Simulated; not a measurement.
# C₃H₉Cl₂InOSi: a spread of methods and bases, part 2 of 2

Gaussian basis; the settings change from run to run.

## 8. PBE-QIDH/def2-TZVPD

Set apart from the defaults: multiplicity 3, atoms shaken by 0.08 Å, a grid of angular degree 23, relativity set to scalar.

File in.yaml:

```yaml
crystal:
  periodic: [false, false, false]
  atoms:
    - {symbol: C, position_ang: [-0.652172, -2.244297, -0.425954]}
    - {symbol: Si, position_ang: [-0.054259, -0.224722, 0.085702]}
    - {symbol: C, position_ang: [1.653614, -0.239422, 0.596485]}
    - {symbol: C, position_ang: [-1.301434, 0.160413, 1.173527]}
    - {symbol: O, position_ang: [-0.011013, 0.509844, -1.206523]}
    - {symbol: In, position_ang: [0.499948, 2.409634, -1.732884]}
    - {symbol: Cl, position_ang: [0.241233, 3.274698, -3.876227]}
    - {symbol: Cl, position_ang: [0.927698, 3.716020, -0.165142]}
    - {symbol: H, position_ang: [-0.429499, -2.902460, 0.521660]}
    - {symbol: H, position_ang: [-1.560441, -2.237675, -0.882502]}
    - {symbol: H, position_ang: [0.202663, -2.551292, -1.298657]}
    - {symbol: H, position_ang: [1.823623, 0.717998, 1.072805]}
    - {symbol: H, position_ang: [1.614794, -0.749039, 1.642656]}
    - {symbol: H, position_ang: [2.427814, -0.656558, 0.061579]}
    - {symbol: H, position_ang: [-0.986913, 1.432333, 1.413358]}
    - {symbol: H, position_ang: [-2.309883, 0.322387, 0.831829]}
    - {symbol: H, position_ang: [-1.373633, -0.251429, 2.191005]}
basis:
  gaussian: {orbitals: def2-TZVPD, final_grid: {core_spheres: 8, valence_spheres: 7, degree: 23}}
magnetization: {spin_polarized: true, initial_magnetization: 2}
hamiltonian: {xc: {name: PBE-QIDH}, pseudopotentials: {relativity: scalar}}
```

On the command line:

```bash
dft run in.yaml --threads 4 --pin off --events-out ev --progress --plain --max-ram 66560MiB --backend cuda --devices 0, --max-vram 37GiB
```

Output, shortened:

```text
Functional definition: PBE-QIDH
  name "PBE-QIDH"
  cite "Brémond, Sancho-García, Pérez-Jiménez & Adamo, J. Chem. Phys. 141, 031101 (2014) doi:10.1063/1.4890314"
  cite "Perdew, Burke & Ernzerhof, Phys. Rev. Lett. 77, 3865 (1996) doi:10.1103/PhysRevLett.77.3865"
[...]
2926 factors; integrals over basis functions are off by at most 9.2e-4 eV
[...]
mean field -43441.83118714 eV, -1596.4578501967 hartree, gradient 2.8e-6 eV, S^2 2.014736; 2 other end points of the search recorded, 0 dependent functions left out
23 core orbitals not correlated: weight in the atoms' cores, before any rotation towards them, 1.000 or more for the frozen orbitals, at most 0.000 for the correlated occupied ones
reference -43441.83121777 eV, -1596.4578513224 hartree; 30, 28 occupied and 370, 372 virtual orbitals, 2926 factors
second order -46.75106328 eV of doubles, -0.00000000 eV of singles
Total energy: -43457.41490554 eV, -1597.0305412846 hartree
Relativity: scalar
```

Run time: 12 s. Hardware: 1 × H100 (card shared with other runs) with 4 threads of AMD EPYC 7R13, shared host; peak host memory 2.5 GiB.

⟨S²⟩ 2.015.

## 9. PBE0/def2-SVP

File in.yaml:

```yaml
crystal:
  periodic: [false, false, false]
  atoms:
    - {symbol: C, position_ang: [-0.554739, -2.148384, -0.463823]}
    - {symbol: Si, position_ang: [-0.092690, -0.405043, 0.007088]}
    - {symbol: C, position_ang: [1.618936, -0.349840, 0.757436]}
    - {symbol: C, position_ang: [-1.329356, 0.308109, 1.214387]}
    - {symbol: O, position_ang: [-0.111729, 0.480952, -1.393008]}
    - {symbol: In, position_ang: [0.262940, 2.359036, -1.728408]}
    - {symbol: Cl, position_ang: [0.129105, 3.196721, -3.858051]}
    - {symbol: Cl, position_ang: [0.842933, 3.746061, 0.021039]}
    - {symbol: H, position_ang: [-0.564685, -2.801244, 0.413523]}
    - {symbol: H, position_ang: [-1.547573, -2.178600, -0.919288]}
    - {symbol: H, position_ang: [0.157751, -2.559284, -1.183267]}
    - {symbol: H, position_ang: [1.898624, 0.671604, 1.032870]}
    - {symbol: H, position_ang: [1.669959, -0.958192, 1.664963]}
    - {symbol: H, position_ang: [2.368249, -0.732139, 0.058881]}
    - {symbol: H, position_ang: [-1.066887, 1.333553, 1.491851]}
    - {symbol: H, position_ang: [-2.336317, 0.317126, 0.788334]}
    - {symbol: H, position_ang: [-1.363619, -0.280738, 2.135471]}
basis:
  gaussian: {orbitals: def2-SVP}
hamiltonian: {xc: {name: PBE0}}
```

On the command line:

```bash
dft run in.yaml --threads 4 --pin off --events-out ev --progress --plain --max-ram 66560MiB --backend cpu
```

Output:

```text
Functional definition: PBE0
  name "PBE0"
  cite "Adamo & Barone, J. Chem. Phys. 110, 6158 (1999) doi:10.1063/1.478522"
  cite "Perdew, Burke & Ernzerhof, Phys. Rev. Lett. 77, 3865 (1996) doi:10.1103/PhysRevLett.77.3865"
  parent pbe
  parameter a = 0.25
  parameter kappa = 0.804
  parameter beta = 0.06672455060314922
  exchange = (1 - a)*pbe_x(kappa = kappa, mu = beta*pi^2/3) + a*exact_x
  correlation = pbe_c(beta = beta)
1859 factors; integrals over basis functions are off by at most 1.4e-3 eV
mean field evaluation 1: about -43359.8292 eV, gradient 8.2e1 eV
mean field evaluation 2: about -43320.1436 eV, gradient 1.5e2 eV
mean field evaluation 4: about -43374.7903 eV, gradient 7.1e0 eV
mean field evaluation 8: about -43375.1122 eV, gradient 9.7e-1 eV
mean field evaluation 16: about -43375.1152 eV, gradient 3.9e-4 eV
mean field -43375.11523168 eV, -1594.0060840550 hartree, gradient 1.8e-5 eV, S^2 0.000000; 0 other end points of the search recorded, 0 dependent functions left out
reference -43375.11527412 eV, -1594.0060856147 hartree; 52, 52 occupied and 129, 129 virtual orbitals, 1859 factors
Total energy: -43375.11527412 eV, -1594.0060856147 hartree
```

It took 3.2 s on 4 threads of AMD EPYC 7R13, shared host.

## 10. SVWN5/def2-TZVPD

This run has multiplicity 3, restricted open-shell orbitals, density fitting with def2-universal-jkfit, finite nuclei.

in.yaml: that of step 9 with these lines changed.

```diff
@@ -21,3 +21,4 @@
 basis:
-  gaussian: {orbitals: def2-SVP}
-hamiltonian: {xc: {name: PBE0}}
+  gaussian: {orbitals: def2-TZVPD, fitting: {mean_field: def2-universal-jkfit}, nuclear_model: gaussian}
+magnetization: {spin_polarized: false, initial_magnetization: 2}
+hamiltonian: {xc: {name: SVWN5}}
```

On the command line:

```bash
dft run in.yaml --threads 4 --pin off --events-out ev --progress --plain --max-ram 66560MiB --backend cuda --devices 0, --max-vram 37GiB
```

Output, shortened:

```text
Functional definition: SVWN5
  name "SVWN5"
  cite "Dirac, Proc. Camb. Phil. Soc. 26, 376 (1930) doi:10.1017/S0305004100016108"
  cite "Slater, Phys. Rev. 81, 385 (1951) doi:10.1103/PhysRev.81.385"
  cite "Vosko, Wilk & Nusair, Can. J. Phys. 58, 1200 (1980) doi:10.1139/p80-159"
[...]
1066 factors; integrals over basis functions are off by at most 8.7e-1 eV
[...]
mean field -43241.07954031 eV, -1589.0803632501 hartree, gradient 2.7e-6 eV, S^2 2.000000; 11 other end points of the search recorded, 0 dependent functions left out
reference -43241.07962375 eV, -1589.0803663165 hartree; 53, 51 occupied and 370, 372 virtual orbitals, 1066 factors
Total energy: -43241.07962375 eV, -1589.0803663165 hartree
```

Wall time 52 s (1 × H100 (card shared with other runs) with 4 threads of AMD EPYC 7R13, shared host).

## 11. All runs side by side

| level | charge | multiplicity | geometry | functions | energy (eV) | time |
| --- | --- | --- | --- | --- | --- | --- |
| revPBE0/def2-TZVPD | 0 | 1 | shaken, point charge | 423 | -43400.820 | 13 s |
| RPBE/STO-3G | -1 | 2 | relaxed, point charge | 83 | -192488.338 | 1.7 s |
| PBE-QIDH/def2-SVP | 0 | 1 | shaken | 181 | -43357.106 | 13 s |
| B97M-V/def2-TZVP | 1 | 2 | scaled | 339 | -43387.628 | 3.4 min |
| r2SCANh/ANO-RCC-VTZP | 0 | 1 | scaled, point charge | 416 | -198351.605 | 12 s |
| B2GP-PLYP/STO-3G | 0 | 1 | relaxed, point charge | 83 | -192454.018 | 4.6 s |
| PBE-QIDH/def2-TZVPD | 0 | 3 | shaken | 423 | -43457.415 | 12 s |
| PBE0/def2-SVP | 0 | 1 | relaxed | 181 | -43375.115 | 3.2 s |
| SVWN5/def2-TZVPD | 0 | 3 | relaxed | 423 | -43241.080 | 52 s |

## 12. Summary of results

The summary covers parts 1 to 2.

| quantity | value |
| --- | --- |
| runs | 9 |
| quickest | RPBE/STO-3G, 1.7 s |
| slowest | B97M-V/def2-TZVP, 3.4 min |

What this shows: The runs differ in state or geometry as well as level, so their energies can't be set against each other. Run time spans a factor of 119, from RPBE/STO-3G to B97M-V/def2-TZVP. The jobs differ in tasks and options as well as level.
